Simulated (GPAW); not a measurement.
## HfB in GPAW: convergence with smearing width (eV)

Input of the first run (smearing width (eV) 0.5); the others differ in this setting and in those tied to it:

File run.py:

```python
from ase import Atoms
from ase.dft.bandgap import bandgap
from ase.io import write
from ase.units import GPa
from gpaw import GPAW, PW

atoms = Atoms(['Hf', 'B'],
              cell=[[0.0, 2.31, 2.31],
                    [2.31, 0.0, 2.31],
                    [2.31, 2.31, 0.0]],
              scaled_positions=[[0.5, 0.5, 0.5],
                                [0.0, 0.0, 0.0]],
              pbc=True)

calc = GPAW(mode=PW(800),
            xc='PBE',
            kpts={'size': (10, 10, 10), 'gamma': True},
            occupations={'name': 'fermi-dirac', 'width': 0.5},
            nbands=17,
            convergence={'density': 1e-05, 'energy': 1e-05},
            maxiter=100,
            txt='gpaw.txt')
atoms.calc = calc
energy = atoms.get_potential_energy()
forces = atoms.get_forces()
stress = atoms.get_stress()
calc.write('gs.gpw')
write('result.traj', atoms)
print(f'Energy: {energy:.6f} eV')
print('Forces (eV/A):')
print(forces.round(4))
print('Stress (GPa):', (stress / GPa).round(3))
print('Fermi level:', round(calc.get_fermi_level(), 4), 'eV')
print(f'Gap: {bandgap(calc)[0]:.4f} eV, direct: {bandgap(calc, direct=True)[0]:.4f} eV')
```

Potentials or basis: GPAW PAW data sets (gpaw-data 1.2.1), pw.

Command:

```sh
$ OMP_NUM_THREADS=1 python run.py
```

Hardware: 1 thread of Arm Neoverse V2, with other jobs on the host.

The values tried are 0.5, 0.3, 0.2, 0.15, 0.1, 0.05, 0.025, 0.01, loosest first. From which on does the energy stay within 1 meV/atom of the tightest run that finished?

From 0.05 on.

| smearing width (eV) | energy less the tightest run, at zero smearing (meV/atom) | pressure (GPa) | SCF cycles | CPU time (s) | peak memory (GiB) |
| --- | --- | --- | --- | --- | --- |
| 0.5 | -9.95 | 34.07 | 8 | 17 | 0.17 |
| 0.3 | -2.58 | 32.94 | 8 | 17 | 0.17 |
| 0.2 | -2.58 | 32.47 | 8 | 17 | 0.17 |
| 0.15 | -2.29 | 32.28 | 8 | 17 | 0.17 |
| 0.1 | -1.36 | 32.10 | 9 | 18 | 0.17 |
| 0.05 | -0.41 | 31.87 | 9 | 19 | 0.17 |
| 0.025 | -0.12 | 31.71 | 9 | 19 | 0.17 |
| 0.01 | 0.00 | 31.59 | 9 | 20 | 0.17 |

Not settled before the last step: the pressure (to 0.1 GPa). Narrower smearing needs a denser k mesh, so at a fixed mesh the narrowest width isn't the most accurate. The tightest run that finished is the yardstick and may itself not be fully converged.

Caveat, for the tightest run too: the pressure on the cell as given is tens of GPa. The run has no spin-orbit coupling, so splittings on Hf are missing.
